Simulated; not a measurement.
# FGaH₄O₂Si: one molecule under many settings, part 2 of 2

Gaussian basis; the settings change from run to run.

**8. PBEsol/cc-pVTZ-DK**

Set apart from the defaults: a point charge of 1.00 e beside it, D3(BJ) dispersion.

in.yaml

```yaml
crystal:
  periodic: [false, false, false]
  atoms:
    - {symbol: O, position_ang: [-0.482482, 0.844347, 0.533339]}
    - {symbol: Si, position_ang: [0.959812, -0.007504, 0.731595]}
    - {symbol: F, position_ang: [0.794919, -0.875271, 2.053759]}
    - {symbol: O, position_ang: [0.943225, -0.803562, -0.643094]}
    - {symbol: Ga, position_ang: [-0.727328, -0.379114, -1.377354]}
    - {symbol: H, position_ang: [-1.065625, 1.036244, 1.270660]}
    - {symbol: H, position_ang: [2.098994, 0.889648, 0.968578]}
    - {symbol: H, position_ang: [-1.863968, -1.387164, -1.022716]}
    - {symbol: H, position_ang: [-0.657546, 0.682386, -2.514768]}
basis:
  gaussian: {orbitals: cc-pVTZ-DK, point_charges: [{charge: 1.00, position_ang: [6.242, -0.319, 0.969]}]}
hamiltonian: {xc: {name: PBEsol}, dispersion: d3bj}
output: {forces: true}
```

On the command line:

```
$ dft run in.yaml --threads 4 --pin off --events-out ev --progress --plain --max-ram 10444MiB
```

The log of the run:

```text
Functional definition: PBEsol
  name "PBEsol"
  cite "Perdew et al., Phys. Rev. Lett. 100, 136406 (2008) doi:10.1103/PhysRevLett.100.136406"
  cite "Perdew, Burke & Ernzerhof, Phys. Rev. Lett. 77, 3865 (1996) doi:10.1103/PhysRevLett.77.3865"
  parent pbesol
  exchange = pbesol_x
  correlation = pbesol_c
1359 factors; their error is unknown
mean field evaluation 1: about -67571.3210 eV, gradient 9.1e1 eV
mean field evaluation 2: about -67499.3791 eV, gradient 2.0e2 eV
mean field evaluation 4: about -67583.0562 eV, gradient 2.1e1 eV
mean field evaluation 8: about -67583.7114 eV, gradient 2.9e-1 eV
mean field evaluation 16: about -67583.6598 eV, gradient 2.8e-4 eV
mean field -67583.65978808 eV, -2483.6536873618 hartree, gradient 1.5e-5 eV, S^2 0.000000; 0 other end points of the search recorded, 0 dependent functions left out
the calculation of the forces begins
reference -67583.65983567 eV, -2483.6536891110 hartree; 37, 37 occupied and 186, 186 virtual orbitals, 1359 factors
Total energy: -67583.73590519 eV, -2483.6564846142 hartree
Relativity: scalar
Atom 0 at    -0.482482     0.844347     0.533339 Å, force     0.320707     0.093409    -0.446473 eV/Å
Atom 1 at     0.959812    -0.007504     0.731595 Å, force    -0.673795     0.275284    -0.101749 eV/Å
Atom 2 at     0.794919    -0.875271     2.053759 Å, force     0.146124    -0.342392     0.588941 eV/Å
Atom 3 at     0.943225    -0.803562    -0.643094 Å, force     0.541620    -0.372429    -0.459382 eV/Å
Atom 4 at    -0.727328    -0.379114    -1.377354 Å, force    -0.539314     0.030342    -0.272101 eV/Å
Atom 5 at    -1.065625     1.036244     1.270660 Å, force    -0.428678     0.135432     0.469683 eV/Å
Atom 6 at     2.098994     0.889648     0.968578 Å, force     0.406904     0.193085     0.074541 eV/Å
Atom 7 at    -1.863968    -1.387164    -1.022716 Å, force     0.177356     0.073973     0.023000 eV/Å
Atom 8 at    -0.657546     0.682386    -2.514768 Å, force     0.093228    -0.074085     0.140766 eV/Å
Dipole moment:    -0.530835     0.336208     0.126637 e Å
```

Run time: 1.9 s. Hardware: 4 threads of Intel Xeon Platinum 8488C, shared host; peak memory 0.32 GiB.

Largest force 0.802 eV/Å, dipole 3.08 D.

**9. revPBE0/aug-cc-pVTZ**

This run has D3(BJ) dispersion, the search for lower states set to light.

in.yaml, as its differences from that of step 8:

```diff
@@ -13,4 +13,5 @@
 basis:
-  gaussian: {orbitals: cc-pVTZ-DK, point_charges: [{charge: 1.00, position_ang: [6.242, -0.319, 0.969]}]}
-hamiltonian: {xc: {name: PBEsol}, dispersion: d3bj}
+  gaussian: {orbitals: aug-cc-pVTZ}
+hamiltonian: {xc: {name: revPBE0}, dispersion: d3bj}
+scf: {lower_state_search: light}
 output: {forces: true}
```

The command is unchanged.

The log of the run:

```text
Functional definition: revPBE0
  name "revPBE0"
  cite "Zhang & Yang, Phys. Rev. Lett. 80, 890 (1998) doi:10.1103/PhysRevLett.80.890"
  cite "Adamo & Barone, J. Chem. Phys. 110, 6158 (1999) doi:10.1063/1.478522"
  cite "Perdew, Burke & Ernzerhof, Phys. Rev. Lett. 77, 3865 (1996) doi:10.1103/PhysRevLett.77.3865"
  parameter a = 0.25
  parameter kappa = 1.245
  parameter beta = 0.06672455060314922
  exchange = (1 - a)*pbe_x(kappa = kappa, mu = beta*pi^2/3) + a*exact_x
  correlation = pbe_c(beta = beta)
1738 factors; their error is unknown
mean field evaluation 1: about -67121.6986 eV, gradient 8.2e1 eV
mean field evaluation 2: about -67099.1726 eV, gradient 1.4e2 eV
mean field evaluation 4: about -67131.5780 eV, gradient 9.8e0 eV
mean field evaluation 8: about -67131.7135 eV, gradient 1.4e-1 eV
mean field evaluation 16: about -67131.9947 eV, gradient 4.2e-5 eV
mean field -67131.99472088 eV, -2467.0553022921 hartree, gradient 4.2e-5 eV, S^2 0.000000; 0 other end points of the search recorded, 0 dependent functions left out
the calculation of the forces begins
reference -67131.99477774 eV, -2467.0553043817 hartree; 37, 37 occupied and 302, 302 virtual orbitals, 1738 factors
Total energy: -67132.38141763 eV, -2467.0695131354 hartree
Atom 0 at    -0.482482     0.844347     0.533339 Å, force    -0.317174     0.218458     0.087431 eV/Å
Atom 1 at     0.959812    -0.007504     0.731595 Å, force     0.287654     0.287005     0.041792 eV/Å
Atom 2 at     0.794919    -0.875271     2.053759 Å, force    -0.042147    -0.263158     0.397893 eV/Å
Atom 3 at     0.943225    -0.803562    -0.643094 Å, force     0.064287    -0.247309    -0.355732 eV/Å
Atom 4 at    -0.727328    -0.379114    -1.377354 Å, force    -0.100157    -0.024317    -0.121073 eV/Å
Atom 5 at    -1.065625     1.036244     1.270660 Å, force     0.056149    -0.017400    -0.071357 eV/Å
Atom 6 at     2.098994     0.889648     0.968578 Å, force     0.048775     0.043694     0.015270 eV/Å
Atom 7 at    -1.863968    -1.387164    -1.022716 Å, force     0.005440     0.006816    -0.000359 eV/Å
Atom 8 at    -0.657546     0.682386    -2.514768 Å, force    -0.002828    -0.003789     0.006137 eV/Å
Dipole moment:    -0.293298     0.359775     0.177252 e Å
```

Wall time 7 s (4 threads of Intel Xeon Platinum 8488C, shared host); peak memory 1.5 GiB.

Largest force 0.479 eV/Å, dipole 2.39 D.

**10. HSE06/STO-3G**

Set apart from the defaults: a grid of angular degree 23.

in.yaml, as its differences from that of step 9:

```diff
@@ -13,5 +13,3 @@
 basis:
-  gaussian: {orbitals: aug-cc-pVTZ}
-hamiltonian: {xc: {name: revPBE0}, dispersion: d3bj}
-scf: {lower_state_search: light}
-output: {forces: true}
+  gaussian: {orbitals: STO-3G, final_grid: {core_spheres: 8, valence_spheres: 7, degree: 23}}
+hamiltonian: {xc: {name: HSE06}}
```

The command is unchanged.

The log of the run:

```text
Functional definition: HSE06
  name "HSE06"
  cite "Heyd, Scuseria & Ernzerhof, J. Chem. Phys. 118, 8207 (2003) doi:10.1063/1.1564060"
  cite "Krukau, Vydrov, Izmaylov & Scuseria, J. Chem. Phys. 125, 224106 (2006) doi:10.1063/1.2404663"
  cite "Heyd & Scuseria, J. Chem. Phys. 120, 7274 (2004) doi:10.1063/1.1668634"
  cite "Ernzerhof & Perdew, J. Chem. Phys. 109, 3313 (1998) doi:10.1063/1.476928"
  cite "Perdew, Burke & Ernzerhof, Phys. Rev. Lett. 77, 3865 (1996) doi:10.1103/PhysRevLett.77.3865"
  parent pbe
  parameter a = 0.25
  parameter omega = 0.11/bohr
  # The whole range is PBE's own exchange, as in plane waves. The composition of these papers is wPBEh.
  exchange = pbe_x - a*pbe_x_sr(omega) + a*exact_x_sr(omega)
  correlation = pbe_c
554 factors; integrals over basis functions are off by at most 4.4e-5 eV
76 factors; integrals over basis functions are off by at most 1.9e-7 eV
mean field evaluation 1: about -65206.0913 eV, gradient 4.2e2 eV
mean field evaluation 2: about -65708.9264 eV, gradient 1.7e2 eV
mean field evaluation 4: about -65852.4165 eV, gradient 2.0e2 eV
mean field evaluation 8: about -66313.6360 eV, gradient 1.2e1 eV
mean field evaluation 16: about -66314.2218 eV, gradient 1.8e-2 eV
mean field -66314.22178036 eV, -2437.0027010344 hartree, gradient 3.6e-5 eV, S^2 0.000000; 0 other end points of the search recorded, 0 dependent functions left out
reference -66314.22179891 eV, -2437.0027017159 hartree; 37, 37 occupied and 9, 9 virtual orbitals, 554 factors
Total energy: -66314.22179891 eV, -2437.0027017159 hartree
```

It took 0.45 s on 4 threads of Intel Xeon Platinum 8488C, shared host.

**11. The runs in one table**

| level | charge | multiplicity | geometry | functions | energy (eV) | time |
| --- | --- | --- | --- | --- | --- | --- |
| wPBEh/6-31G* | 0 | 1 | relaxed, point charge | 107 | -67112.138 | 1.4 s |
| wB97/ANO-RCC-VTZP | 0 | 3 | shaken | 223 | -67677.076 | 3.7 min |
| HSE06/def2-SVP | 0 | 3 | shaken | 112 | -67092.332 | 2.5 s |
| wB97X/STO-3G | 0 | 3 | shaken | 46 | -66327.881 | 11 s |
| wB97M-V/cc-pVDZ | 0 | 1 | relaxed | 107 | -67130.197 | 4.3 s |
| B2PLYP/def2-SVPD | 0 | 1 | scaled | 163 | -67103.675 | 7.5 s |
| PBEsol/cc-pVTZ-DK | 0 | 1 | relaxed, point charge | 223 | -67583.736 | 1.9 s |
| revPBE0/aug-cc-pVTZ | 0 | 1 | relaxed | 339 | -67132.381 | 7 s |
| HSE06/STO-3G | 0 | 1 | relaxed | 46 | -66314.222 | 0.45 s |

**12. Results**

This closing draws on all 2 parts.

| quantity | value |
| --- | --- |
| runs | 9 |
| quickest | HSE06/STO-3G, 0.45 s |
| slowest | wB97/ANO-RCC-VTZP, 3.7 min |
| spread of total energies, same state and geometry | 818.2 eV |
| dipole, same state and geometry | 2.39 to 2.51 D |

What this shows: wB97/ANO-RCC-VTZP took 488 times as long as HSE06/STO-3G. The jobs differ in tasks and options as well as level. Total energies at one charge and spin differ by 818 eV between levels, so only differences within one level mean anything. At the PBE0-D4/def2-TZVP geometry and in the same state, the sound runs without point charges leave forces up to 1.90 eV/Å (wB97M-V/cc-pVDZ).
